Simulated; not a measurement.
# C3H8AlF: one molecule under many settings

How do the results and run time of C3H8AlF respond when the settings are drawn wide?

Method: the settings change from run to run; program: unnamed code, Gaussian basis.

## (1) The molecule

The geometry comes from an earlier relaxation with PBE0-D4 in a triple-zeta def2 set; it is a stationary point, not always the lowest conformer.

SMILES `[CH3][Al]([CH3])[CH2]F`, 13 atoms, charge 0, spin multiplicity 1.

Atoms are counted from 1 here; the program's logs count them from 0.

Bond lengths: C1–Al2 1.949 Å, C1–H6 1.095 Å, C1–H7 1.092 Å, C1–H8 1.095 Å, Al2–C3 1.956 Å, Al2–C4 1.988 Å, C3–H9 1.093 Å, C3–H10 1.095 Å, C3–H11 1.096 Å, C4–F5 1.403 Å, C4–H12 1.099 Å, C4–H13 1.099 Å. Angles: Al2–C1–H6 111.2°, Al2–C1–H7 112.1°, Al2–C1–H8 111.2°, H6–C1–H7 108.0°, H6–C1–H8 106.2°, H7–C1–H8 108.0°, C1–Al2–C3 122.5°, C1–Al2–C4 119.9°, C3–Al2–C4 117.7°, Al2–C3–H9 113.4°, Al2–C3–H10 111.2°, Al2–C3–H11 110.6°, H9–C3–H10 107.7°, H9–C3–H11 107.4°, H10–C3–H11 106.1°, Al2–C4–F5 112.0°, Al2–C4–H12 112.2°, Al2–C4–H13 112.2° and more.

## (2) BHLYP/pcseg-2

Set apart from the defaults: coordinates scaled by 1.05, a grid of angular degree 23, D3(BJ) dispersion, relativity set to none.

File in.yaml:

```yaml
crystal:
  periodic: [false, false, false]
  atoms:
    - {symbol: C, position_ang: [-1.896649, -0.367930, -0.724557]}
    - {symbol: Al, position_ang: [-0.014671, -0.043100, 0.011959]}
    - {symbol: C, position_ang: [1.070658, -1.512077, 0.950912]}
    - {symbol: C, position_ang: [0.869612, 1.837250, -0.188812]}
    - {symbol: F, position_ang: [-0.008294, 2.787430, -0.893153]}
    - {symbol: H, position_ang: [-2.619131, -0.690629, 0.110159]}
    - {symbol: H, position_ang: [-2.330618, 0.568108, -1.225325]}
    - {symbol: H, position_ang: [-1.899235, -1.218343, -1.498864]}
    - {symbol: H, position_ang: [2.061943, -1.136575, 1.390821]}
    - {symbol: H, position_ang: [0.468637, -1.993142, 1.804418]}
    - {symbol: H, position_ang: [1.320612, -2.362675, 0.217207]}
    - {symbol: H, position_ang: [1.864443, 1.790558, -0.771441]}
    - {symbol: H, position_ang: [1.134217, 2.304901, 0.832319]}
basis:
  gaussian: {orbitals: pcseg-2, final_grid: {core_spheres: 8, valence_spheres: 7, degree: 23}}
hamiltonian: {xc: {name: BHLYP}, dispersion: d3bj, pseudopotentials: {relativity: none}}
output: {forces: true}
```

Started as:

```sh
> dft run in.yaml --threads 4 --pin off --events-out ev --progress --plain --max-ram 10444MiB
```

The log of the run, shortened:

```text
Functional definition: BHLYP
  name "BHLYP"
  cite "Becke, J. Chem. Phys. 98, 1372 (1993) doi:10.1063/1.464304"
  cite "Becke, Phys. Rev. A 38, 3098 (1988) doi:10.1103/PhysRevA.38.3098"
  cite "Lee, Yang & Parr, Phys. Rev. B 37, 785 (1988) doi:10.1103/PhysRevB.37.785"
[...]
1439 factors; their error is unknown
[...]
mean field -12554.19183165 eV, -461.3580402762 hartree, gradient 1.8e-5 eV, S^2 0.000000; 0 other end points of the search recorded, 0 dependent functions left out
[...]
reference -12554.19205581 eV, -461.3580485141 hartree; 24, 24 occupied and 242, 242 virtual orbitals, 1439 factors
Total energy: -12554.48660036 eV, -461.3688728267 hartree
Atom 0 at    -1.896649    -0.367930    -0.724557 Å, force    -0.583429    -0.157159    -0.207965 eV/Å
Atom 1 at    -0.014671    -0.043100     0.011959 Å, force    -0.108988     0.047650    -0.070707 eV/Å
Atom 2 at     1.070658    -1.512077     0.950912 Å, force     0.310669    -0.522788     0.264405 eV/Å
Atom 3 at     0.869612     1.837250    -0.188812 Å, force     0.440214     0.629368     0.000299 eV/Å
Atom 4 at    -0.008294     2.787430    -0.893153 Å, force     1.419811    -1.493809     1.125042 eV/Å
Atom 5 at    -2.619131    -0.690629     0.110159 Å, force     1.174291     0.533446    -1.350467 eV/Å
Atom 6 at    -2.330618     0.568108    -1.225325 Å, force     0.732696    -1.546893     0.834704 eV/Å
Atom 7 at    -1.899235    -1.218343    -1.498864 Å, force     0.010714     1.386918     1.251664 eV/Å
Atom 8 at     2.061943    -1.136575     1.390821 Å, force    -1.627583    -0.616410    -0.719727 eV/Å
Atom 9 at     0.468637    -1.993142     1.804418 Å, force     0.978656     0.798191    -1.384351 eV/Å
Atom 10 at     1.320612    -2.362675     0.217207 Å, force    -0.398105     1.386716     1.184199 eV/Å
Atom 11 at     1.864443     1.790558    -0.771441 Å, force    -1.780728     0.204308     0.868446 eV/Å
Atom 12 at     1.134217     2.304901     0.832319 Å, force    -0.568218    -0.649537    -1.795543 eV/Å
Dipole moment:     0.201345    -0.412507     0.224167 e Å
```

It took 2.8 s on 4 threads of Arm Neoverse V2, shared host; peak memory 0.69 GiB.

Largest force 2.348 eV/Å, dipole 2.45 D.

## (3) wB97M-V/def2-TZVPD

File in.yaml:

```yaml
crystal:
  periodic: [false, false, false]
  atoms:
    - {symbol: C, position_ang: [-1.806333, -0.350410, -0.690054]}
    - {symbol: Al, position_ang: [-0.013972, -0.041048, 0.011390]}
    - {symbol: C, position_ang: [1.019674, -1.440073, 0.905630]}
    - {symbol: C, position_ang: [0.828202, 1.749762, -0.179821]}
    - {symbol: F, position_ang: [-0.007899, 2.654695, -0.850622]}
    - {symbol: H, position_ang: [-2.494411, -0.657741, 0.104914]}
    - {symbol: H, position_ang: [-2.219636, 0.541055, -1.166976]}
    - {symbol: H, position_ang: [-1.808795, -1.160327, -1.427489]}
    - {symbol: H, position_ang: [1.963755, -1.082452, 1.324591]}
    - {symbol: H, position_ang: [0.446321, -1.898231, 1.718493]}
    - {symbol: H, position_ang: [1.257726, -2.250167, 0.206863]}
    - {symbol: H, position_ang: [1.775660, 1.705294, -0.734706]}
    - {symbol: H, position_ang: [1.080206, 2.195144, 0.792685]}
basis:
  gaussian: {orbitals: def2-TZVPD}
hamiltonian: {xc: {name: wB97M-V}}
```

Same command.

The log of the run, shortened:

```text
Functional definition: wB97M-V
  name "wB97M-V"
  cite "Mardirossian & Head-Gordon, J. Chem. Phys. 144, 214110 (2016) doi:10.1063/1.4952647"
  cite "Becke, J. Chem. Phys. 107, 8554 (1997) doi:10.1063/1.475007"
  cite "Vydrov & Van Voorhis, J. Chem. Phys. 133, 244103 (2010) doi:10.1063/1.3521275"
  # Of w^i u^j: cxij and so on, Table III.
[...]
  gx(w, u) = 1 - cx + cx01*u + cx10*w
  gss(w, u) = css00 + css04*u^4 + css10*w + css20*w^2 + css43*w^4*u^3
  gos(w, u) = cos00 + cos10*w + (cos20 + cos21*u)*w^2 + (cos60 + cos61*u)*w^6
[...]
      + integral(e_c_pw_mod_opposite_spin*gos(b97_w_opposite, b97_u_opposite)) + vv10(b, c)
1400 factors; their error is unknown
561 factors; integrals over basis functions are off by at most 2.3e-5 eV
[...]
mean field -12554.93288477 eV, -461.3852734760 hartree, gradient 7.3e-5 eV, S^2 0.000000; 0 other end points of the search recorded, 0 dependent functions left out
reference -12554.93296378 eV, -461.3852763797 hartree; 24, 24 occupied and 242, 242 virtual orbitals, 1400 factors
Total energy: -12554.93296378 eV, -461.3852763797 hartree
```

Wall time 9.5 s (4 threads of Arm Neoverse V2, shared host); peak memory 0.83 GiB.

## (4) rPW86-PBE/pcseg-2

Set apart from the defaults: unrestricted orbitals, atoms shaken by 0.03 Å, D3(BJ) dispersion, relativity set to none.

File in.yaml:

```yaml
crystal:
  periodic: [false, false, false]
  atoms:
    - {symbol: C, position_ang: [-1.798216, -0.354260, -0.690876]}
    - {symbol: Al, position_ang: [-0.036023, -0.017464, -0.013309]}
    - {symbol: C, position_ang: [1.026735, -1.455607, 0.880110]}
    - {symbol: C, position_ang: [0.909650, 1.754041, -0.165152]}
    - {symbol: F, position_ang: [0.040813, 2.614667, -0.901982]}
    - {symbol: H, position_ang: [-2.508338, -0.632797, 0.108430]}
    - {symbol: H, position_ang: [-2.163305, 0.579288, -1.126871]}
    - {symbol: H, position_ang: [-1.814263, -1.130950, -1.472932]}
    - {symbol: H, position_ang: [1.904376, -1.080399, 1.337948]}
    - {symbol: H, position_ang: [0.428250, -1.908724, 1.675556]}
    - {symbol: H, position_ang: [1.281952, -2.255738, 0.203319]}
    - {symbol: H, position_ang: [1.789796, 1.713663, -0.752087]}
    - {symbol: H, position_ang: [1.025717, 2.197846, 0.759614]}
basis:
  gaussian: {orbitals: pcseg-2}
magnetization: {spin_polarized: true, initial_magnetization: 0}
hamiltonian: {xc: {name: rPW86-PBE}, dispersion: d3bj, pseudopotentials: {relativity: none}}
output: {forces: true}
```

Same command.

The log of the run, shortened:

```text
Functional definition: rPW86-PBE
  name "rPW86-PBE"
  cite "Murray, Lee & Langreth, J. Chem. Theory Comput. 5, 2754 (2009) doi:10.1021/ct900365q"
  cite "Perdew, Burke & Ernzerhof, Phys. Rev. Lett. 77, 3865 (1996) doi:10.1103/PhysRevLett.77.3865"
  parent pbe
[...]
1311 factors; their error is unknown
[...]
mean field -12577.62175198 eV, -462.2190739672 hartree, gradient 5.1e-5 eV, S^2 0.000000; 0 other end points of the search recorded, 0 dependent functions left out
[...]
reference -12577.62189640 eV, -462.2190792744 hartree; 24, 24 occupied and 242, 242 virtual orbitals, 1311 factors
Total energy: -12577.84186451 eV, -462.2271629532 hartree
Atom 0 at    -1.798216    -0.354260    -0.690876 Å, force    -0.577991     0.151568    -0.123452 eV/Å
Atom 1 at    -0.036023    -0.017464    -0.013309 Å, force     1.144293    -0.501030     0.460722 eV/Å
[...]
Atom 3 at     0.909650     1.754041    -0.165152 Å, force    -1.876930    -1.517760    -1.524608 eV/Å
Atom 4 at     0.040813     2.614667    -0.901982 Å, force    -0.615366     0.685874    -0.436122 eV/Å
Atom 5 at    -2.508338    -0.632797     0.108430 Å, force     0.171972    -0.088871    -0.220807 eV/Å
Atom 6 at    -2.163305     0.579288    -1.126871 Å, force    -0.197519     0.026602    -0.170833 eV/Å
Atom 7 at    -1.814263    -1.130950    -1.472932 Å, force    -0.054171     0.085672     0.206530 eV/Å
Atom 8 at     1.904376    -1.080399     1.337948 Å, force     1.173267     0.405908     0.448410 eV/Å
Atom 9 at     0.428250    -1.908724     1.675556 Å, force    -0.140633    -0.120581     0.107294 eV/Å
Atom 10 at     1.281952    -2.255738     0.203319 Å, force     0.212968    -0.421754    -0.405613 eV/Å
Atom 11 at     1.789796     1.713663    -0.752087 Å, force     1.401068    -0.086618    -0.255471 eV/Å
Atom 12 at     1.025717     2.197846     0.759614 Å, force     0.785371     1.057893     2.120258 eV/Å
Dipole moment:     0.089289    -0.263985     0.164266 e Å
```

Run time: 8.5 s. Hardware: 4 threads of Arm Neoverse V2, shared host.

Largest force 2.855 eV/Å, dipole 1.55 D, ⟨S²⟩ 0.000.

## (5) wPBEh/aug-cc-pVTZ

Options: atoms shaken by 0.03 Å, density fitting with def2-universal-jkfit, high accuracy.

File in.yaml:

```yaml
crystal:
  periodic: [false, false, false]
  atoms:
    - {symbol: C, position_ang: [-1.752485, -0.390959, -0.651958]}
    - {symbol: Al, position_ang: [-0.053317, -0.069567, 0.014171]}
    - {symbol: C, position_ang: [1.016141, -1.374397, 0.837626]}
    - {symbol: C, position_ang: [0.822341, 1.721732, -0.203604]}
    - {symbol: F, position_ang: [0.015234, 2.674610, -0.883663]}
    - {symbol: H, position_ang: [-2.532706, -0.680244, 0.077797]}
    - {symbol: H, position_ang: [-2.230102, 0.520188, -1.179896]}
    - {symbol: H, position_ang: [-1.759955, -1.170227, -1.467044]}
    - {symbol: H, position_ang: [1.958209, -1.051075, 1.345205]}
    - {symbol: H, position_ang: [0.466896, -1.916971, 1.740288]}
    - {symbol: H, position_ang: [1.236219, -2.255088, 0.214124]}
    - {symbol: H, position_ang: [1.765270, 1.671186, -0.672506]}
    - {symbol: H, position_ang: [1.008918, 2.207498, 0.839014]}
basis:
  gaussian: {orbitals: aug-cc-pVTZ, fitting: {mean_field: def2-universal-jkfit}}
hamiltonian: {xc: {name: wPBEh}}
accuracy: high
output: {forces: true}
```

Launched as before.

The log of the run, shortened:

```text
Functional definition: wPBEh
  name "wPBEh"
  cite "Heyd, Scuseria & Ernzerhof, J. Chem. Phys. 118, 8207 (2003) doi:10.1063/1.1564060"
  cite "Krukau, Vydrov, Izmaylov & Scuseria, J. Chem. Phys. 125, 224106 (2006) doi:10.1063/1.2404663"
  cite "Heyd & Scuseria, J. Chem. Phys. 120, 7274 (2004) doi:10.1063/1.1668634"
  cite "Ernzerhof & Perdew, J. Chem. Phys. 109, 3313 (1998) doi:10.1063/1.476928"
  cite "Perdew, Burke & Ernzerhof, Phys. Rev. Lett. 77, 3865 (1996) doi:10.1103/PhysRevLett.77.3865"
  parent pbe
[...]
574 factors; integrals over basis functions are off by at most 1.0e0 eV
574 factors; integrals over basis functions are off by at most 1.1e-5 eV
[...]
mean field -12548.65038486 eV, -461.1543958630 hartree, gradient 4.2e-8 eV, S^2 0.000000; 0 other end points of the search recorded, 0 dependent functions left out
[...]
Atom 3 at     0.822341     1.721732    -0.203604 Å, force    -1.591634     1.053466     2.281418 eV/Å
Atom 4 at     0.015234     2.674610    -0.883663 Å, force     0.340510    -0.412493    -0.009118 eV/Å
Atom 5 at    -2.532706    -0.680244     0.077797 Å, force     0.437491    -0.140646    -0.202270 eV/Å
Atom 6 at    -2.230102     0.520188    -1.179896 Å, force     0.904277    -1.144823     0.804088 eV/Å
Atom 7 at    -1.759955    -1.170227    -1.467044 Å, force     0.045801     0.455643     0.842608 eV/Å
Atom 8 at     1.958209    -1.051075     1.345205 Å, force    -0.511369    -0.114784    -0.694435 eV/Å
Atom 9 at     0.466896    -1.916971     1.740288 Å, force     0.672486     1.157401    -1.645817 eV/Å
Atom 10 at     1.236219    -2.255088     0.214124 Å, force     0.167444     0.330931    -0.089727 eV/Å
Atom 11 at     1.765270     1.671186    -0.672506 Å, force     1.269069     0.093151    -0.743219 eV/Å
Atom 12 at     1.008918     2.207498     0.839014 Å, force    -0.115314    -0.872810    -1.480626 eV/Å
Dipole moment:     0.091112    -0.415267     0.190175 e Å
```

Wall time 12 s (4 threads of Arm Neoverse V2, shared host); peak memory 1.5 GiB.

Largest force 3.814 eV/Å, dipole 2.24 D.

[end of part 1 of 2]
